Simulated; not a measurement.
# C2H9AlSSi: a few steps of dynamics

What does C2H9AlSSi do in its first 25 fs with a Nosé-Hoover thermostat, with the temperature set to 1000 K?

Method: BLYP/6-31G*; program: unnamed code, Gaussian basis.

### 1 The geometry

The structure was relaxed beforehand with PBE0-D4 in a triple-zeta def2 set.

14 atoms, charge 0, spin multiplicity 1.

Atoms are counted from 1 here; the program's logs count them from 0.

Bond lengths: C1–S2 1.815 Å, C1–H6 1.089 Å, C1–H7 1.089 Å, C1–H8 1.090 Å, S2–Si3 2.275 Å, S2–Al5 2.459 Å, Si3–C4 1.875 Å, Si3–Al5 2.400 Å, Si3–H9 1.493 Å, C4–H10 1.094 Å, C4–H11 1.092 Å, C4–H12 1.092 Å, Al5–H13 1.587 Å, Al5–H14 1.588 Å. Angles: S2–C1–H6 107.7°, S2–C1–H7 109.0°, S2–C1–H8 110.9°, H6–C1–H7 110.1°, H6–C1–H8 109.1°, H7–C1–H8 110.0°, C1–S2–Si3 99.6°, C1–S2–Al5 99.7°, Si3–S2–Al5 60.8°, S2–Si3–C4 106.6°, S2–Si3–Al5 63.4°, S2–Si3–H9 101.7°, C4–Si3–Al5 125.2°, C4–Si3–H9 109.4°, Al5–Si3–H9 125.4°, Si3–C4–H10 109.3°, Si3–C4–H11 111.7°, Si3–C4–H12 110.6° and more.

### 2 Dynamics

File in.yaml:

```yaml
crystal:
  periodic: [false, false, false]
  atoms:
    - {symbol: C, position_ang: [-1.997721, 0.885573, 0.705078]}
    - {symbol: S, position_ang: [-0.381382, 1.252919, -0.034644]}
    - {symbol: Si, position_ang: [0.597529, -0.791810, 0.154030]}
    - {symbol: C, position_ang: [2.400288, -0.484883, 0.568413]}
    - {symbol: Al, position_ang: [-0.443286, -0.288907, -1.949404]}
    - {symbol: H, position_ang: [-2.699923, 1.643332, 0.360021]}
    - {symbol: H, position_ang: [-1.907828, 0.924292, 1.789676]}
    - {symbol: H, position_ang: [-2.352478, -0.097333, 0.395627]}
    - {symbol: H, position_ang: [-0.098582, -1.351373, 1.350940]}
    - {symbol: H, position_ang: [2.925695, -1.442383, 0.627115]}
    - {symbol: H, position_ang: [2.513469, 0.030406, 1.524083]}
    - {symbol: H, position_ang: [2.879218, 0.107727, -0.213428]}
    - {symbol: H, position_ang: [0.520717, 0.258353, -3.084914]}
    - {symbol: H, position_ang: [-1.968515, -0.675214, -2.163889]}
basis:
  gaussian: {orbitals: "6-31G*"}
hamiltonian: {xc: {name: BLYP}}
md: {timestep: 0.5 fs, n_steps: 50, ensemble: nvt_nose_hoover, temperature: 1000, initial_velocities: maxwell_boltzmann, seed: 584}
```

Started as:

```bash
$ dft run in.yaml --threads 4 --pin off --events-out ev --progress --plain --max-ram 10444MiB
```

The program printed:

```text
Functional definition: BLYP
  name "BLYP"
  cite "Becke, Phys. Rev. A 38, 3098 (1988) doi:10.1103/PhysRevA.38.3098"
  cite "Lee, Yang & Parr, Phys. Rev. B 37, 785 (1988) doi:10.1103/PhysRevB.37.785"
  parameter beta = 0.0042
  parameter a = 0.04918
  parameter b = 0.132
  parameter c = 0.2533
  parameter d = 0.349
  exchange = b88_x(beta = beta)
  correlation = lyp_c(a = a, b = b, c = c, d = d)
1358 factors; their error is unknown
mean field evaluation 1: about -27517.5781 eV, gradient 6.5e1 eV
mean field evaluation 2: about -27504.5605 eV, gradient 9.0e1 eV
mean field evaluation 4: about -27527.8733 eV, gradient 3.9e0 eV
mean field evaluation 8: about -27527.8394 eV, gradient 2.6e-1 eV
mean field evaluation 16: about -27527.8396 eV, gradient 1.0e-4 eV
mean field -27527.83957654 eV, -1011.6294453979 hartree, gradient 1.4e-5 eV, S^2 0.000000; 0 other end points of the search recorded, 0 dependent functions left out
the calculation of the forces begins
reference -27527.83996751 eV, -1011.6294597659 hartree; 32, 32 occupied and 73, 73 virtual orbitals, 1358 factors
md step     0: t =     0.00 fs  T =  1000.0 K  F+E_penalty+E_count = -27527.83957654 eV  E_kin = 1.551120 eV  conserved = -27526.28845655 eV  (29 SCF iters)
these checks for a lower state are left out or cut short: starts, cluster_reference, orbital_swaps, neighbouring_geometries, increment
1358 factors; their error is unknown
mean field -27527.79395260 eV, -1011.6277687492 hartree, gradient 1.0e-5 eV, S^2 0.000000; 0 other end points of the search recorded, 0 dependent functions left out
the calculation of the forces begins
reference -27527.79434311 eV, -1011.6277831002 hartree; 32, 32 occupied and 73, 73 virtual orbitals, 1358 factors
md step     1: t =     0.50 fs  T =   971.0 K  F+E_penalty+E_count = -27527.79395260 eV  E_kin = 1.506206 eV  conserved = -27526.28774658 eV  (30 SCF iters)
these checks for a lower state are left out or cut short: starts, cluster_reference, orbital_swaps, neighbouring_geometries, increment
1358 factors; their error is unknown
mean field evaluation 32: about -27527.6681 eV, gradient 1.1e-5 eV
mean field -27527.66807246 eV, -1011.6231427393 hartree, gradient 1.1e-5 eV, S^2 0.000000; 0 other end points of the search recorded, 0 dependent functions left out
the calculation of the forces begins
reference -27527.66846282 eV, -1011.6231570847 hartree; 32, 32 occupied and 73, 73 virtual orbitals, 1358 factors
md step     2: t =     1.00 fs  T =   891.5 K  F+E_penalty+E_count = -27527.66807246 eV  E_kin = 1.382897 eV  conserved = -27526.28517804 eV  (31 SCF iters)
[... from here on, the SCF cycles and remarks between the steps are left out ...]
md step     3: t =     1.50 fs  T =   787.1 K  F+E_penalty+E_count = -27527.50250530 eV  E_kin = 1.220863 eV  conserved = -27526.28165450 eV  (30 SCF iters)
md step     4: t =     2.00 fs  T =   691.6 K  F+E_penalty+E_count = -27527.35156789 eV  E_kin = 1.072782 eV  conserved = -27526.27881929 eV  (30 SCF iters)
md step     5: t =     2.50 fs  T =   632.2 K  F+E_penalty+E_count = -27527.25862743 eV  E_kin = 0.980631 eV  conserved = -27526.27806406 eV  (30 SCF iters)
md step     6: t =     3.00 fs  T =   616.6 K  F+E_penalty+E_count = -27527.23569118 eV  E_kin = 0.956396 eV  conserved = -27526.27941171 eV  (30 SCF iters)
md step     7: t =     3.50 fs  T =   632.7 K  F+E_penalty+E_count = -27527.26274803 eV  E_kin = 0.981324 eV  conserved = -27526.28160884 eV  (30 SCF iters)
md step     8: t =     4.00 fs  T =   659.2 K  F+E_penalty+E_count = -27527.30562152 eV  E_kin = 1.022568 eV  conserved = -27526.28332791 eV  (30 SCF iters)
md step     9: t =     4.50 fs  T =   678.3 K  F+E_penalty+E_count = -27527.33577025 eV  E_kin = 1.052095 eV  conserved = -27526.28405970 eV  (30 SCF iters)
md step    10: t =     5.00 fs  T =   680.4 K  F+E_penalty+E_count = -27527.33894404 eV  E_kin = 1.055415 eV  conserved = -27526.28404146 eV  (30 SCF iters)
md step    11: t =     5.50 fs  T =   663.9 K  F+E_penalty+E_count = -27527.31279989 eV  E_kin = 1.029727 eV  conserved = -27526.28372971 eV  (31 SCF iters)
md step    12: t =     6.00 fs  T =   630.6 K  F+E_penalty+E_count = -27527.26069009 eV  E_kin = 0.978101 eV  conserved = -27526.28340145 eV  (30 SCF iters)
md step    13: t =     6.50 fs  T =   583.8 K  F+E_penalty+E_count = -27527.18762435 eV  E_kin = 0.905568 eV  conserved = -27526.28303206 eV  (31 SCF iters)
md step    14: t =     7.00 fs  T =   528.1 K  F+E_penalty+E_count = -27527.10045304 eV  E_kin = 0.819214 eV  conserved = -27526.28238263 eV  (31 SCF iters)
md step    15: t =     7.50 fs  T =   471.3 K  F+E_penalty+E_count = -27527.01102764 eV  E_kin = 0.731105 eV  conserved = -27526.28123532 eV  (32 SCF iters)
md step    16: t =     8.00 fs  T =   425.9 K  F+E_penalty+E_count = -27526.93878920 eV  E_kin = 0.660568 eV  conserved = -27526.27970371 eV  (32 SCF iters)
md step    17: t =     8.50 fs  T =   407.2 K  F+E_penalty+E_count = -27526.90830511 eV  E_kin = 0.631558 eV  conserved = -27526.27840620 eV  (32 SCF iters)
md step    18: t =     9.00 fs  T =   427.6 K  F+E_penalty+E_count = -27526.93958170 eV  E_kin = 0.663220 eV  conserved = -27526.27821731 eV  (30 SCF iters)
md step    19: t =     9.50 fs  T =   488.4 K  F+E_penalty+E_count = -27527.03514164 eV  E_kin = 0.757607 eV  conserved = -27526.27962608 eV  (32 SCF iters)
md step    20: t =    10.00 fs  T =   575.9 K  F+E_penalty+E_count = -27527.17311484 eV  E_kin = 0.893231 eV  conserved = -27526.28226951 eV  (32 SCF iters)
md step    21: t =    10.50 fs  T =   664.3 K  F+E_penalty+E_count = -27527.31286477 eV  E_kin = 1.030477 eV  conserved = -27526.28513803 eV  (31 SCF iters)
md step    22: t =    11.00 fs  T =   726.1 K  F+E_penalty+E_count = -27527.41030875 eV  E_kin = 1.126310 eV  conserved = -27526.28717583 eV  (31 SCF iters)
md step    23: t =    11.50 fs  T =   741.6 K  F+E_penalty+E_count = -27527.43430640 eV  E_kin = 1.150264 eV  conserved = -27526.28768623 eV  (31 SCF iters)
md step    24: t =    12.00 fs  T =   706.2 K  F+E_penalty+E_count = -27527.37771941 eV  E_kin = 1.095395 eV  conserved = -27526.28644301 eV  (31 SCF iters)
md step    25: t =    12.50 fs  T =   632.8 K  F+E_penalty+E_count = -27527.26081139 eV  E_kin = 0.981604 eV  conserved = -27526.28378112 eV  (31 SCF iters)
md step    26: t =    13.00 fs  T =   547.9 K  F+E_penalty+E_count = -27527.12551884 eV  E_kin = 0.849834 eV  conserved = -27526.28067693 eV  (32 SCF iters)
md step    27: t =    13.50 fs  T =   481.6 K  F+E_penalty+E_count = -27527.02004951 eV  E_kin = 0.746970 eV  conserved = -27526.27845473 eV  (32 SCF iters)
md step    28: t =    14.00 fs  T =   455.5 K  F+E_penalty+E_count = -27526.97878733 eV  E_kin = 0.706499 eV  conserved = -27526.27803058 eV  (32 SCF iters)
md step    29: t =    14.50 fs  T =   474.1 K  F+E_penalty+E_count = -27527.00855684 eV  E_kin = 0.735377 eV  conserved = -27526.27930704 eV  (31 SCF iters)
md step    30: t =    15.00 fs  T =   525.5 K  F+E_penalty+E_count = -27527.08982497 eV  E_kin = 0.815041 eV  conserved = -27526.28134463 eV  (31 SCF iters)
md step    31: t =    15.50 fs  T =   589.5 K  F+E_penalty+E_count = -27527.19042978 eV  E_kin = 0.914368 eV  conserved = -27526.28312781 eV  (31 SCF iters)
md step    32: t =    16.00 fs  T =   647.5 K  F+E_penalty+E_count = -27527.28094007 eV  E_kin = 1.004412 eV  conserved = -27526.28417506 eV  (31 SCF iters)
md step    33: t =    16.50 fs  T =   687.5 K  F+E_penalty+E_count = -27527.34266651 eV  E_kin = 1.066399 eV  conserved = -27526.28455885 eV  (31 SCF iters)
md step    34: t =    17.00 fs  T =   704.0 K  F+E_penalty+E_count = -27527.36752124 eV  E_kin = 1.091950 eV  conserved = -27526.28455340 eV  (31 SCF iters)
md step    35: t =    17.50 fs  T =   696.2 K  F+E_penalty+E_count = -27527.35450387 eV  E_kin = 1.079883 eV  conserved = -27526.28431306 eV  (32 SCF iters)
md step    36: t =    18.00 fs  T =   666.7 K  F+E_penalty+E_count = -27527.30752703 eV  E_kin = 1.034159 eV  conserved = -27526.28376899 eV  (32 SCF iters)
md step    37: t =    18.50 fs  T =   621.8 K  F+E_penalty+E_count = -27527.23619767 eV  E_kin = 0.964540 eV  conserved = -27526.28274688 eV  (32 SCF iters)
md step    38: t =    19.00 fs  T =   572.8 K  F+E_penalty+E_count = -27527.15788268 eV  E_kin = 0.888404 eV  conserved = -27526.28122256 eV  (30 SCF iters)
md step    39: t =    19.50 fs  T =   535.2 K  F+E_penalty+E_count = -27527.09733023 eV  E_kin = 0.830133 eV  conserved = -27526.27956768 eV  (32 SCF iters)
md step    40: t =    20.00 fs  T =   525.4 K  F+E_penalty+E_count = -27527.08047785 eV  E_kin = 0.814928 eV  conserved = -27526.27854038 eV  (32 SCF iters)
md step    41: t =    20.50 fs  T =   553.0 K  F+E_penalty+E_count = -27527.12296037 eV  E_kin = 0.857733 eV  conserved = -27526.27886805 eV  (31 SCF iters)
md step    42: t =    21.00 fs  T =   614.5 K  F+E_penalty+E_count = -27527.21951674 eV  E_kin = 0.953201 eV  conserved = -27526.28068133 eV  (31 SCF iters)
md step    43: t =    21.50 fs  T =   692.5 K  F+E_penalty+E_count = -27527.34232441 eV  E_kin = 1.074180 eV  conserved = -27526.28334200 eV  (31 SCF iters)
md step    44: t =    22.00 fs  T =   761.3 K  F+E_penalty+E_count = -27527.45063451 eV  E_kin = 1.180931 eV  conserved = -27526.28584461 eV  (31 SCF iters)
md step    45: t =    22.50 fs  T =   796.8 K  F+E_penalty+E_count = -27527.50607951 eV  E_kin = 1.235906 eV  conserved = -27526.28734082 eV  (31 SCF iters)
md step    46: t =    23.00 fs  T =   784.5 K  F+E_penalty+E_count = -27527.48598559 eV  E_kin = 1.216836 eV  conserved = -27526.28737313 eV  (31 SCF iters)
md step    47: t =    23.50 fs  T =   724.7 K  F+E_penalty+E_count = -27527.39073586 eV  E_kin = 1.124079 eV  conserved = -27526.28590177 eV  (31 SCF iters)
md step    48: t =    24.00 fs  T =   632.5 K  F+E_penalty+E_count = -27527.24429627 eV  E_kin = 0.981138 eV  conserved = -27526.28333778 eV  (31 SCF iters)
md step    49: t =    24.50 fs  T =   533.7 K  F+E_penalty+E_count = -27527.08743706 eV  E_kin = 0.827907 eV  conserved = -27526.28052944 eV  (32 SCF iters)
these checks for a lower state are left out or cut short: starts, cluster_reference, orbital_swaps, neighbouring_geometries, increment
1358 factors; their error is unknown
mean field -27526.96426175 eV, -1011.5972781728 hartree, gradient 1.5e-5 eV, S^2 0.000000; 0 other end points of the search recorded, 0 dependent functions left out
the calculation of the forces begins
reference -27526.96465205 eV, -1011.5972925161 hartree; 32, 32 occupied and 73, 73 virtual orbitals, 1358 factors
1358 factors; their error is unknown
mean field evaluation 416: about -27526.9530 eV, gradient 5.5e0 eV
mean field -27526.96426175 eV, -1011.5972781728 hartree, gradient 1.7e-5 eV, S^2 0.000000; 1 other end points of the search recorded, 0 dependent functions left out
the calculation of the forces begins
reference -27526.96465205 eV, -1011.5972925161 hartree; 32, 32 occupied and 73, 73 virtual orbitals, 1358 factors
md step    50: t =    25.00 fs  T =   456.1 K  F+E_penalty+E_count = -27526.96426175 eV  E_kin = 0.707451 eV  conserved = -27526.27852447 eV  (30 SCF iters)
Total energy: -27526.96465205 eV, -1011.5972925161 hartree
Atom 0 at    -2.118885     0.991971     0.824278 Å, force    -1.095207    -0.917106    -1.541969 eV/Å
Atom 1 at    -0.406900     1.329977    -0.000998 Å, force    -0.508984    -0.076924     0.429985 eV/Å
Atom 2 at     0.503963    -0.891273     0.211999 Å, force     1.147650     0.180703     0.714424 eV/Å
Atom 3 at     2.408061    -0.456829     0.314187 Å, force    -3.389459     1.584049    -2.376782 eV/Å
Atom 4 at    -0.285703    -0.349207    -1.956891 Å, force    -0.552095    -0.060440    -0.832152 eV/Å
Atom 5 at    -2.929429     1.808554     0.603398 Å, force     1.671589    -1.061321     0.312952 eV/Å
Atom 6 at    -2.000361     0.821067     1.937217 Å, force    -0.125976     0.021751    -1.137391 eV/Å
Atom 7 at    -2.442025     0.037826     0.197532 Å, force     0.069787     1.503295     1.812455 eV/Å
Atom 8 at     0.136251    -1.364315     1.598098 Å, force    -0.380171    -0.011420    -0.168684 eV/Å
Atom 9 at     3.070100    -1.218336     0.183462 Å, force     1.965051    -2.759951    -0.762560 eV/Å
Atom 10 at     2.655237     0.011664     1.187385 Å, force     0.571339     1.582602     2.834105 eV/Å
Atom 11 at     2.496810     0.282359    -0.511978 Å, force     0.450791    -0.252724     0.172307 eV/Å
Atom 12 at     1.009051     0.246049    -2.731403 Å, force    -0.262485    -0.103089     0.091623 eV/Å
Atom 13 at    -1.632229    -0.894718    -2.754395 Å, force     0.438169     0.370575     0.451686 eV/Å
Dipole moment:    -0.164524    -0.097467     0.435816 e Å
```

It took 69 s on 4 threads of Arm Neoverse V2, shared host.

### 3 The trajectory

Every 4 steps, with energies from the start:

```csv
time (fs),T (K),potential (meV),conserved (meV),C4–H10 (Å)
0.0,1000,0.0,0.00,1.094
2.0,692,488.0,9.64,1.018
4.0,659,534.0,5.13,1.070
6.0,631,578.9,5.06,1.179
8.0,426,900.8,8.75,1.230
10.0,576,666.5,6.19,1.190
12.0,706,461.9,2.01,1.087
14.0,455,860.8,10.43,1.023
16.0,648,558.6,4.28,1.083
18.0,667,532.0,4.69,1.188
20.0,525,759.1,9.92,1.228
22.0,761,388.9,2.61,1.171
24.0,633,595.3,5.12,1.058
```

Positions (Å) and forces (eV/Å) at 25.0 fs:

```xyz
14

C    -2.119    0.992    0.824   -1.095   -0.917   -1.542
S    -0.407    1.330   -0.001   -0.509   -0.077    0.430
Si    0.504   -0.891    0.212    1.148    0.181    0.714
C     2.408   -0.457    0.314   -3.389    1.584   -2.377
Al   -0.286   -0.349   -1.957   -0.552   -0.060   -0.832
H    -2.929    1.809    0.603    1.672   -1.061    0.313
H    -2.000    0.821    1.937   -0.126    0.022   -1.137
H    -2.442    0.038    0.198    0.070    1.503    1.812
H     0.136   -1.364    1.598   -0.380   -0.011   -0.169
H     3.070   -1.218    0.183    1.965   -2.760   -0.763
H     2.655    0.012    1.187    0.571    1.583    2.834
H     2.497    0.282   -0.512    0.451   -0.253    0.172
H     1.009    0.246   -2.731   -0.262   -0.103    0.092
H    -1.632   -0.895   -2.754    0.438    0.371    0.452
```

### 4 Outcome

```
                              quantity                          value
                                length             50 steps of 0.5 fs
     temperature, first and last frame                    1000, 456 K
              temperature, second half  mean 612 K, from 455 to 797 K
                swing of the potential                        931 meV
largest change of the conserved energy                      10.43 meV
                       range of C4–H10               1.017 to 1.230 Å
```

In words: The temperature starts at 1000 K and ranges from 407 to 1000 K; in so small a system it swings widely. The conserved energy moves by 10.43 meV, 1.1 % of the potential's swing, so the step is short enough for this stretch. C4–H10 swings most, by 0.21 Å; no bond breaks. A run of 25 fs gives no averages.
